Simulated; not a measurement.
# SnAu5: a trial structure relaxed, part 3 of 3

Where does SnAu5 go from the start given, structure reported for this formula (R32, No. 155)?

DFT PBE, scalar-relativistic, plane waves, PAW. The steps go on from the part before.

### 4 Full relaxation

Input file input.yaml:

```yaml
crystal:
  lattice:
    - [2.6566357466, 1.5338093634, 4.6730459217]
    - [-2.6566357466, 1.5338093634, 4.6730459217]
    - [0.0, -3.0676187269, 4.6730459217]
  atoms:
    - { symbol: Sn, position: [0.0, 0.0, 0.0] }
    - { symbol: Au, position: [0.6714968852, 0.6714968852, 0.6714968852] }
    - { symbol: Au, position: [0.3285031148, 0.3285031148, 0.3285031148] }
    - { symbol: Au, position: [0.5, 0.1791121023, 0.8208878977] }
    - { symbol: Au, position: [0.8208878977, 0.5, 0.1791121023] }
    - { symbol: Au, position: [0.1791121023, 0.8208878977, 0.5] }
basis:
  ecutwfc: 420
kpoints:
  mp_grid: { grid: [12, 12, 12] }
hamiltonian:
  xc: pbe
scf:
  occupations: { method: gaussian, width: 0.1 }
output:
  forces: true
  stress: true
  eigenvalues: true
  write_density: true
  write_potential: true
  elf: true
  volumetric_format: npy
relax:
  adjacent_minimum: "off"
  f_tol: 0.01
  max_steps: 80
  cell: { stress_tol: 0.05 }
```

Run with:

```
$ dft run input.yaml --threads 1 --pin off --max-ram 2560MiB --backend cpu --events-out ev --progress --plain --runs-dir out
```

The log of the run:

```text
Warning: RAYON_NUM_THREADS=1 ignored (pool sized by the plan → 1); use --threads N
Engine: dft, aarch64-unknown-linux-gnu
Pseudopotentials: kind: paw
Pseudopotential: Sn, paw, valence charge 14, recommended cutoff 420 eV (normal), Sn.paw
Pseudopotential: Au, paw, valence charge 19, recommended cutoff 420 eV (normal), Au.paw
Functional definition: PBE
  parameter kappa = 0.804
  parameter beta = 0.06672455060314922
  exchange = pbe_x(kappa = kappa, mu = beta*pi^2/3)
  correlation = pbe_c(beta = beta)
Crystal: 6 atoms, lattice volume = 114.250 Å³
Basis set: ecut = 420 eV, 2229 PW (Γ), exchange–correlation on 80×80×80 points (8 copies of the dense FFT grid, shifted against one another)
Bands: 66, of which v1, the nominal top of the filled ones, is band 55 counted from 1 (54 counted from 0)
Symmetry: 6 space group operations
Space group: R32 (ITA 155), of the structure as read, at distance tolerance 4.9e-5 Å
k-points: 189 of 1728 (time reversal used)
Non-local potential: Sn, projectors of the file, l = 0: 2, l = 1: 2, l = 2: 2, l = 3: 2
Non-local potential: Au, projectors of the file, l = 0: 3, l = 1: 2, l = 2: 2, l = 3: 1
PAW form: soft (Blöchl's): semilocal exchange-correlation on the pseudo side does not see the compensation charge
PAW one-centre angular grid: Sn, 590 points (default); XC on 64 Gauss nodes
PAW one-centre angular grid: Au, 590 points (default); XC on 64 Gauss nodes
Initial density: superposition of atomic densities (neutral atoms: chi_scale 0, normalization atom), corrected by the library's trained network
Initial wavefunctions: pseudopotential atomic-orbital guess
Functional: x = pbe(κ = 0.804, μ = 0.2195149727645171), c = pbe(β = 0.06672455060314922)
SCF iter   1: F=—  HF=-71771.071979 eV  |F-HF|=—  |Δ(HF+E_count)|=         —  Δρ=2.48e-3  dr2=7.32e-3  ethr=1.77e-3  ⟨swp⟩=6.2  Hψ=44580  notcnv=0  defer=156
preconditioner: auto → Kerker (q_TF=auto, 2.707 Å⁻¹)  [metal: Δε(μ)=0.019 eV  Ē_g=12.078 eV  σ=0.100 eV  W_gap=0.11  n_scr=34 (ndim 8)  ℏωp=28.9 eV  f_vac=0.000  D(μ)=1.93/eV (n_scr^D=14)]
SCF iter   2: F=—  HF=-71771.073383 eV  |F-HF|=—  |Δ(HF+E_count)|=   1.40e-3  Δρ=1.39e-3  dr2=2.54e-3  ethr=6.71e-6  ⟨swp⟩=2.3  Hψ=20935  notcnv=0  defer=268
SCF iter   3: F=—  HF=-71771.073658 eV  |F-HF|=—  |Δ(HF+E_count)|=   2.75e-4  Δρ=3.34e-4  dr2=3.43e-4  ethr=2.33e-6  ⟨swp⟩=2.5  Hψ=16753  notcnv=0  defer=268
SCF iter   4: F=—  HF=-71771.073588 eV  |F-HF|=—  |Δ(HF+E_count)|=   6.95e-5  Δρ=1.13e-4  dr2=2.08e-5  ethr=3.15e-7  ⟨swp⟩=2.1  Hψ=17004  notcnv=0  defer=268
SCF iter   5: F=—  HF=-71771.073574 eV  |F-HF|=—  |Δ(HF+E_count)|=   1.45e-5  Δρ=2.60e-5  dr2=1.13e-6  ethr=1.91e-8  ⟨swp⟩=2.0  Hψ=17126  notcnv=0  defer=268
SCF iter   6: F=—  HF=-71771.073574 eV  |F-HF|=—  |Δ(HF+E_count)|=   3.38e-8  Δρ=1.02e-5  dr2=1.07e-7  ethr=1.03e-9  ⟨swp⟩=2.1  Hψ=17352  notcnv=0  defer=268
SCF iter   7: F=-71771.073574 eV  HF=-71771.073574 eV  |F-HF|=4.96e-9  |Δ(HF+E_count)|=   1.56e-8  Δρ=2.57e-6  dr2=1.16e-8  ethr=9.17e-11  ⟨swp⟩=13.4  Hψ=87255  notcnv=0
SCF 1 converged in 7 iterations: F = -71771.073574 eV  dr2 = 1.16e-8
relax step   1: F+E_penalty+E_count = -71771.07357364 eV  Δ(F+E_penalty+E_count) = +0.000e0 eV  max|allowed force component| = 3.690e-2 eV/Å  Δτ_max = 0.0000 Å  P = -0.108 GPa  Ω = 114.250 Å³  (7 SCF iters, dr2 threshold 1.00e-7 eV, accepted)
Crystal: 6 atoms, lattice volume = 113.295 Å³
Basis set: ecut = 420 eV, 2235 PW (Γ), exchange–correlation on 80×80×80 points (8 copies of the dense FFT grid, shifted against one another)
Initial density: handed on by an earlier stage of this run
Initial wavefunctions: those handed on with the density
iter 1 solved again at ethr=5.69e-6 eV; its pass at ethr=3.10e-3 eV (dr2=6.21e-3 eV) is discarded
SCF iter   1: F=—  HF=-71771.107542 eV  |F-HF|=—  |Δ(HF+E_count)|=         —  Δρ=2.52e-3  dr2=5.48e-3  ethr=5.69e-6  ⟨swp⟩=2.1  Hψ=59660  notcnv=0
preconditioner: auto → Kerker (q_TF=auto, 2.711 Å⁻¹)  [metal: Δε(μ)=0.011 eV  Ē_g=12.135 eV  σ=0.100 eV  W_gap=0.06  n_scr=34 (ndim 8)  ℏωp=29.0 eV  f_vac=0.000  D(μ)=1.76/eV (n_scr^D=14)]
SCF iter   2: F=—  HF=-71771.106719 eV  |F-HF|=—  |Δ(HF+E_count)|=   8.23e-4  Δρ=1.44e-3  dr2=1.86e-3  ethr=5.02e-6  ⟨swp⟩=1.0  Hψ=12474  notcnv=0
SCF iter   3: F=—  HF=-71771.106374 eV  |F-HF|=—  |Δ(HF+E_count)|=   3.44e-4  Δρ=2.22e-4  dr2=8.71e-5  ethr=1.70e-6  ⟨swp⟩=2.0  Hψ=17494  notcnv=0
SCF iter   4: F=—  HF=-71771.106361 eV  |F-HF|=—  |Δ(HF+E_count)|=   1.35e-5  Δρ=7.76e-5  dr2=1.29e-5  ethr=7.99e-8  ⟨swp⟩=2.5  Hψ=18249  notcnv=0
SCF iter   5: F=—  HF=-71771.106358 eV  |F-HF|=—  |Δ(HF+E_count)|=   3.14e-6  Δρ=2.26e-5  dr2=7.98e-7  ethr=1.18e-8  ⟨swp⟩=2.6  Hψ=18634  notcnv=0
SCF iter   6: F=-71771.106357 eV  HF=-71771.106358 eV  |F-HF|=9.04e-8  |Δ(HF+E_count)|=   1.59e-7  Δρ=8.01e-6  dr2=1.23e-7  ethr=5.50e-10  ⟨swp⟩=10.4  Hψ=86061  notcnv=0
SCF 2 converged in 6 iterations: F = -71771.106357 eV  dr2 = 1.23e-7
relax step   2: F+E_penalty+E_count = -71771.10635746 eV  Δ(F+E_penalty+E_count) = -3.278e-2 eV  max|allowed force component| = 1.909e-2 eV/Å  Δτ_max = 0.0162 Å  P = +0.350 GPa  Ω = 113.295 Å³  energy of the carried Pulay correction = +3.287e-4 eV  (6 SCF iters, dr2 threshold 6.00e-7 eV, accepted)
Crystal: 6 atoms, lattice volume = 115.160 Å³
Basis set: ecut = 420 eV, 2237 PW (Γ), exchange–correlation on 80×80×80 points (8 copies of the dense FFT grid, shifted against one another)
iter 1 solved again at ethr=9.22e-6 eV; its pass at ethr=3.10e-3 eV (dr2=1.01e-2 eV) is discarded
SCF iter   1: F=—  HF=-71771.107422 eV  |F-HF|=—  |Δ(HF+E_count)|=         —  Δρ=3.03e-3  dr2=9.73e-3  ethr=9.22e-6  ⟨swp⟩=2.1  Hψ=60454  notcnv=0
preconditioner: auto → Kerker (q_TF=auto, 2.703 Å⁻¹)  [metal: Δε(μ)=0.006 eV  Ē_g=12.014 eV  σ=0.100 eV  W_gap=0.03  n_scr=34 (ndim 8)  ℏωp=28.7 eV  f_vac=0.000  D(μ)=1.84/eV (n_scr^D=14)]
SCF iter   2: F=—  HF=-71771.105730 eV  |F-HF|=—  |Δ(HF+E_count)|=   1.69e-3  Δρ=1.71e-3  dr2=3.00e-3  ethr=8.92e-6  ⟨swp⟩=1.0  Hψ=12474  notcnv=0
SCF iter   3: F=—  HF=-71771.105062 eV  |F-HF|=—  |Δ(HF+E_count)|=   6.67e-4  Δρ=2.59e-4  dr2=1.04e-4  ethr=2.75e-6  ⟨swp⟩=2.0  Hψ=17648  notcnv=0
SCF iter   4: F=—  HF=-71771.105041 eV  |F-HF|=—  |Δ(HF+E_count)|=   2.17e-5  Δρ=8.25e-5  dr2=9.77e-6  ethr=9.58e-8  ⟨swp⟩=2.6  Hψ=18167  notcnv=0
SCF iter   5: F=—  HF=-71771.105039 eV  |F-HF|=—  |Δ(HF+E_count)|=   1.62e-6  Δρ=2.21e-5  dr2=9.12e-7  ethr=8.97e-9  ⟨swp⟩=2.0  Hψ=18097  notcnv=0
SCF iter   6: F=-71771.105039 eV  HF=-71771.105039 eV  |F-HF|=4.95e-8  |Δ(HF+E_count)|=   1.58e-7  Δρ=7.69e-6  dr2=7.66e-8  ethr=5.50e-10  ⟨swp⟩=10.6  Hψ=87658  notcnv=0
SCF 3 converged in 6 iterations: F = -71771.105039 eV  dr2 = 7.66e-8
relax step   3: F+E_penalty+E_count = -71771.10503879 eV  Δ(F+E_penalty+E_count) = +1.319e-3 eV  max|allowed force component| = 5.184e-2 eV/Å  Δτ_max = 0.0259 Å  P = -1.681 GPa  Ω = 115.160 Å³  energy of the carried Pulay correction = -3.110e-4 eV  (6 SCF iters, dr2 threshold 6.00e-7 eV, rejected (line search))
[... 14 lines left out ...]
relax step   4: F+E_penalty+E_count = -71771.11373653 eV  Δ(F+E_penalty+E_count) = -7.379e-3 eV  max|allowed force component| = 1.015e-2 eV/Å  Δτ_max = 0.0096 Å  P = +0.167 GPa  Ω = 113.333 Å³  energy of the carried Pulay correction = +3.155e-4 eV  (9 SCF iters, accepted)
[... 10 lines left out ...]
relax step   5: F+E_penalty+E_count = -71771.11566573 eV  Δ(F+E_penalty+E_count) = -1.929e-3 eV  max|allowed force component| = 5.883e-3 eV/Å  Δτ_max = 0.0068 Å  P = +0.078 GPa  Ω = 113.388 Å³  energy of the carried Pulay correction = +2.967e-4 eV  (5 SCF iters, dr2 threshold 6.00e-7 eV, accepted)
[... 9 lines left out ...]
relax step   6: F+E_penalty+E_count = -71771.11572895 eV  Δ(F+E_penalty+E_count) = -6.322e-5 eV  max|allowed force component| = 2.043e-3 eV/Å  Δτ_max = 0.0028 Å  P = +0.005 GPa  Ω = 113.468 Å³  energy of the carried Pulay correction = +2.691e-4 eV  (5 SCF iters, dr2 threshold 4.70e-8 eV, accepted)
Initial wavefunctions: pseudopotential atomic-orbital guess (no wavefunctions were taken with the density)
iter 1 solved again at ethr=2.64e-8 eV; its pass at ethr=3.10e-3 eV (dr2=2.87e-5 eV) is discarded
SCF iter   1: F=—  HF=-71771.115012 eV  |F-HF|=—  |Δ(HF+E_count)|=         —  Δρ=3.68e-4  dr2=4.67e-6  ethr=2.64e-8  ⟨swp⟩=4.0  Hψ=79411  notcnv=0
preconditioner: auto → Kerker (q_TF=auto, 2.710 Å⁻¹)  [metal: Δε(μ)=0.019 eV  Ē_g=12.127 eV  σ=0.100 eV  W_gap=0.10  n_scr=34 (ndim 8)  ℏωp=29.0 eV  f_vac=0.000  D(μ)=1.80/eV (n_scr^D=14)]
SCF iter   2: F=—  HF=-71771.115393 eV  |F-HF|=—  |Δ(HF+E_count)|=   3.81e-4  Δρ=1.88e-4  dr2=1.21e-6  ethr=4.28e-9  ⟨swp⟩=1.0  Hψ=12474  notcnv=0
SCF iter   3: F=—  HF=-71771.115529 eV  |F-HF|=—  |Δ(HF+E_count)|=   1.36e-4  Δρ=2.55e-6  dr2=2.19e-9  ethr=1.11e-9  ⟨swp⟩=2.2  Hψ=18005  notcnv=0
SCF iter   4: F=—  HF=-71771.115529 eV  |F-HF|=—  |Δ(HF+E_count)|=   4.26e-9  Δρ=6.82e-7  dr2=2.60e-10  ethr=1.00e-12  ⟨swp⟩=9.2  Hψ=68320  notcnv=0
SCF iter   5: F=-71771.115529 eV  HF=-71771.115529 eV  |F-HF|=4.37e-11  |Δ(HF+E_count)|=  1.02e-10  Δρ=1.16e-7  dr2=2.32e-11  ethr=1.00e-12  ⟨swp⟩=6.0  Hψ=56057  notcnv=0
SCF 7 converged in 5 iterations: F = -71771.115529 eV  dr2 = 2.32e-11
relax step   7: F+E_penalty+E_count = -71771.11552888 eV  Δ(F+E_penalty+E_count) = +2.001e-4 eV  max|allowed force component| = 1.966e-3 eV/Å  Δτ_max = 0.0000 Å  P = +0.003 GPa  Ω = 113.468 Å³  stress off target by 4.45e-3 GPa  SCF on the basis re-selected at this cell (its energy is not comparable with the rows above)  (5 SCF iters)
basis re-selected at this cell: Δ(F+E_penalty+E_count) = +2.001e-4 eV, ΔP = -0.002 GPa vs the last step (what re-selecting the basis moved, of the pressure what is left beyond the Pulay correction that the steps carried, after the strain that the cell walked since its last selection, with what the two solves' SCF thresholds leave and, on support functions, any second-order correction that the steps lacked; it is no measure of the basis error at this ecutwfc). This SCF's stress stands 4.45e-3 GPa from its target on what of the cell is left free (relax.cell.stress_tol is 5.00e-2 GPa) and its largest allowed force component is 1.97e-3 eV/Å (relax.f_tol is 1.00e-2 eV/Å): within both
SCF converged after 5 iterations
Free energy (F): -71771.115529 eV
Harris-Foulkes:  -71771.115529 eV  (|F-HF|=4.37e-11)
Internal energy: -71771.106515 eV  (E = F + TS)
E sigma→0 (E₀):  -71771.111022 eV
Entropy (-TS):   -0.009014 eV (-1.502 meV/atom)
Fermi energy:    18.080489 eV
--- Per-component energies (eV) ---
  E_band       = -1262.023066
  E_kinetic    = 3208.219049
  E_local      = -10028.595455  (includes V_loc(G=0)·N_el)
  E_nonlocal   = 338.473962
  E_hartree    = 4427.833990
  E_xc         = -1521.464338
  E_vxc        = -1470.709475  (∫ρ·V_xc dr)
  E_paw        = -52671.000869  (= ΣΔE_a)
  E_vpaw       = -2165.086247  (= ΣTr[D̂ρ^β])
  E_aug_tail   = 0.007058  (compensation charges beyond the density's cutoff)
  E_ewald      = -15524.579913
  E_smearing   = -0.009014  (= −TS)
  E_closure    = 0.000000  (closes the sum)
  Σ components = -71771.115529   (vs F -71771.115529, Δ=0.00e0)
--- Forces (eV/Å), atoms counted from 1 ---
  atom   1  Sn    -0.00000000     0.00000000     0.00000000
  atom   2  Au    -0.00000000     0.00000000    -0.00012316
  atom   3  Au    -0.00000000    -0.00000000     0.00012316
  atom   4  Au    -0.00098285     0.00170235     0.00000000
  atom   5  Au    -0.00098285    -0.00170235    -0.00000000
  atom   6  Au     0.00196571     0.00000000     0.00000000
  max |Σ_I F_I| component: 2.41e-16 eV/Å
--- Stress (GPa, compression-positive) ---
        0.004449      -0.000000       0.000000
       -0.000000       0.004449       0.000000
        0.000000       0.000000      -0.001162
  P = ⅓ Tr σ = 0.0026 GPa (0.026 kbar)
--- Band table (eV; the first three rows and the last of 189) ---
  k-point 0: bands = ["-87.4831", "-87.4797", "-87.3722", "-87.3671", "-87.3671", "-38.9812", "-38.9812", "-38.9412", "-38.9289", "-38.9289", "-38.9036", "-38.8538", "-38.8538", "-38.8524", "-38.8167", "-38.8167", "-38.8152", "-38.7889", "-38.7469", "-38.7469", "-3.6174", "-3.6151", "-3.6151", "-3.6084", "-3.6084", "7.6115", "11.0833", "12.3079", "12.3079", "12.3797", "12.5281", "12.5281", "12.7020", "13.2938", "13.4057", "13.4057", "13.5010", "13.5010", "13.6549", "13.8036", "13.8036", "14.0197", "14.1155", "14.1155", "14.4613", "14.4613", "15.1048", "15.1048", "15.4613", "15.5233", "15.5233", "16.0211", "17.1867", "19.2986", "19.2986", "19.5594", "20.0869", "20.5589", "20.5589", "21.8551", "21.8551", "22.2946", "22.6191", "23.8031", "23.8031", "29.5380"]
  k-point 1: bands = ["-87.4831", "-87.4798", "-87.3721", "-87.3671", "-87.3671", "-38.9818", "-38.9802", "-38.9403", "-38.9294", "-38.9285", "-38.9039", "-38.8580", "-38.8544", "-38.8490", "-38.8196", "-38.8158", "-38.8104", "-38.7884", "-38.7492", "-38.7475", "-3.6172", "-3.6155", "-3.6152", "-3.6088", "-3.6080", "7.6741", "11.1186", "12.1362", "12.2767", "12.3063", "12.4554", "12.6682", "12.8608", "13.1522", "13.3024", "13.4339", "13.4757", "13.5335", "13.7124", "13.7962", "13.8443", "14.0102", "14.1506", "14.2040", "14.4227", "14.4687", "14.9340", "15.1297", "15.4058", "15.5028", "15.5479", "16.2918", "17.1988", "18.7139", "19.0639", "19.6316", "19.9496", "20.7057", "21.0318", "21.5607", "21.6436", "22.1497", "23.1242", "24.2348", "24.4730", "28.9007"]
  k-point 2: bands = ["-87.4829", "-87.4799", "-87.3718", "-87.3673", "-87.3672", "-38.9829", "-38.9779", "-38.9377", "-38.9308", "-38.9276", "-38.9047", "-38.8625", "-38.8555", "-38.8465", "-38.8214", "-38.8139", "-38.8033", "-38.7866", "-38.7558", "-38.7493", "-3.6167", "-3.6163", "-3.6154", "-3.6092", "-3.6076", "7.8580", "11.1927", "11.8687", "12.1358", "12.2713", "12.4266", "12.7818", "12.9143", "12.9983", "13.2832", "13.3379", "13.4581", "13.5841", "13.7145", "13.8268", "13.9513", "14.0619", "14.2189", "14.2746", "14.3529", "14.4634", "14.7572", "15.1636", "15.3593", "15.4752", "15.5857", "16.6319", "17.1341", "18.1104", "18.5521", "19.6722", "19.9371", "20.5338", "20.8195", "21.0875", "21.8275", "23.0548", "24.2512", "25.1582", "25.4876", "27.9060"]
  k-point 188: bands = ["-87.4831", "-87.4797", "-87.3722", "-87.3671", "-87.3671", "-38.9791", "-38.9791", "-38.9268", "-38.9268", "-38.8970", "-38.8951", "-38.8703", "-38.8567", "-38.8567", "-38.8311", "-38.8173", "-38.8173", "-38.8085", "-38.7476", "-38.7476", "-3.6157", "-3.6157", "-3.6151", "-3.6077", "-3.6077", "8.6886", "10.2309", "12.2340", "12.2340", "12.4457", "12.4457", "12.5977", "12.7612", "13.0130", "13.1514", "13.1514", "13.4870", "13.4906", "13.5195", "13.5195", "14.0222", "14.0222", "14.0508", "14.0508", "14.1287", "14.9434", "14.9434", "15.2289", "15.2289", "15.3008", "15.3008", "15.4130", "17.1530", "18.9488", "18.9488", "19.4250", "20.0192", "20.0192", "22.9500", "23.2553", "23.2553", "24.0898", "24.6916", "24.6916", "26.6620", "26.6711"]
--- Relaxed structure (6 steps of the walk, 5 accepted, 1 SCFs on fresh bases) ---
  F+E_penalty+E_count = -71771.11552888 eV   max|allowed force component| = 1.966e-3 eV/Å   (the final SCF, on the basis selected at the relaxed cell)
  cell:  # Å, volume = 113.4679 Å³
    - [2.590207524319584, 1.4954570114054935, 4.882174831818577]
    - [-2.590207524319584, 1.4954570114054935, 4.882174831818577]
    - [-5.67728856708893e-18, -2.9909140228632247, 4.882174831802576]
  atoms:
    - { symbol: Sn, position: [2.215998692334121e-21, 5.663079373903024e-20, -8.978170984673789e-20] }
    - { symbol: Au, position: [0.6705488373508544, 0.6705488373508544, 0.6705488373508541] }
    - { symbol: Au, position: [0.32945116264914565, 0.32945116264914565, 0.32945116264914565] }
    - { symbol: Au, position: [0.49999999999999994, 0.17317725712649285, 0.8268227428735071] }
    - { symbol: Au, position: [0.8268227428735072, 0.5, 0.1731772571264929] }
    - { symbol: Au, position: [0.17317725712649285, 0.8268227428735071, 0.5] }
```

It took 22 min on 1 thread of Arm Neoverse V1, shared host; peak memory 1.1 GiB.

The steps of the relaxation:

```
step  E - E(step 1) (eV/cell)  largest force component (eV/Å)  pressure (GPa)  volume (Å³)
   1                   0.0000                          0.0369           -0.11       114.25
   2                  -0.0328                          0.0191            0.35       113.30
   3                  -0.0315                          0.0518           -1.68       115.16
   4                  -0.0402                          0.0101            0.17       113.33
   5                  -0.0421                          0.0059            0.08       113.39
   6                  -0.0422                          0.0020            0.00       113.47
   7                  -0.0420                          0.0020            0.00       113.47
```

Step 1 is the start. Step 7 repeats the geometry before it on a plane-wave basis chosen anew for that cell, so its energy need not be comparable with the rows above. Step 3 was tried and not accepted.

Lengths and angles in the start's conventional setting:

|  | before | after | change |
| --- | --- | --- | --- |
| a (Å) | 5.313 | 5.180 | -2.5 % |
| b (Å) | 5.313 | 5.180 | -2.5 % |
| c (Å) | 14.019 | 14.647 | +4.5 % |
| volume (Å³/atom) | 19.04 | 18.91 | -0.7 % |
| shortest distance (Å) | 2.899 | 2.932 | +1.1 % |
| space group (0.01 Å) | R32 | R32 | same |

Forces and stress were held to the start's 6 operations: a distortion of lower symmetry was not tested.

Axes a, b and c in the maps are those of this run's conventional cell (a, b, c = 5.180, 5.180, 14.647 Å).

Density in a lattice plane of the grid's cell (edges 5.18 and 14.65 Å, at 0.000 of the third edge), which holds Sn and Au.

Ten even steps from '0' (0.09 e/Å³) to '9' (16.66 e/Å³):
```
10000000
00000000
00000640
00000420
00000000
51000001
62000002
00000000
00000110
00000750
00000110
00000000
62000002
51000001
00000000
00000420
00000640
00000000
10000000
91000001
```
Columns run along the first of these edges and rows up along the second, over one cell in 8 and 20 even steps from the bottom left corner. Atoms in the plane (fractional): Sn at (0.00, 0.00), Au at (0.00, 0.67), Au at (0.00, 0.33), Au at (0.67, 0.83), Au at (0.66, 0.17), Au at (0.67, 0.50).

ELF in the same plane.

Ten even steps from ' ' (0.00) to '@' (0.70):
```
--==--::::::--==
----::..--====--
::::::::**@@%%--
::::::::++%%##--
----....::------
%%**--::------**
@@##----------##
==--::..::--::--
::::::::--****--
::::::::++@@@@==
::::::::--****--
==--::..::--::--
@@##----------##
%%**--::------**
----....::------
::::::::++%%##--
::::::::**@@%%--
----::..--====--
--==--::::::--==
  ::--::::::--::
```
Columns run along the first of these edges and rows up along the second, over one cell in 8 and 20 even steps from the bottom left corner. Atoms in the plane (fractional): Sn at (0.00, 0.00), Au at (0.00, 0.67), Au at (0.00, 0.33), Au at (0.67, 0.83), Au at (0.66, 0.17), Au at (0.67, 0.50).

Both are smooth fields of the valence electrons: close to the nuclei they are not physical.

### 5 Results

The summary covers parts 1 to 3. Changes of volume or cell count from the first structure of part 1.

Formation energies count from the elements, computed with the same settings in runs not shown here.

| quantity | value |
| --- | --- |
| cell (conventional) | a = 5.180 Å, b = 5.180 Å, c = 14.647 Å, α = 90.00°, β = 90.00°, γ = 120.00° |
| space group | R32 (No. 155) |
| volume | 18.91 Å³/atom |
| gap on the mesh | none (metal) |
| formation energy from the elements | -0.045 eV/atom |

In words: The space group stayed R32, and from the first guess the volume went from 17.88 to 18.91 Å³/atom. With -0.04 eV/atom it lies under the elements, which doesn't yet make it stable against other compounds of them. The runs treat Au without spin-orbit coupling.
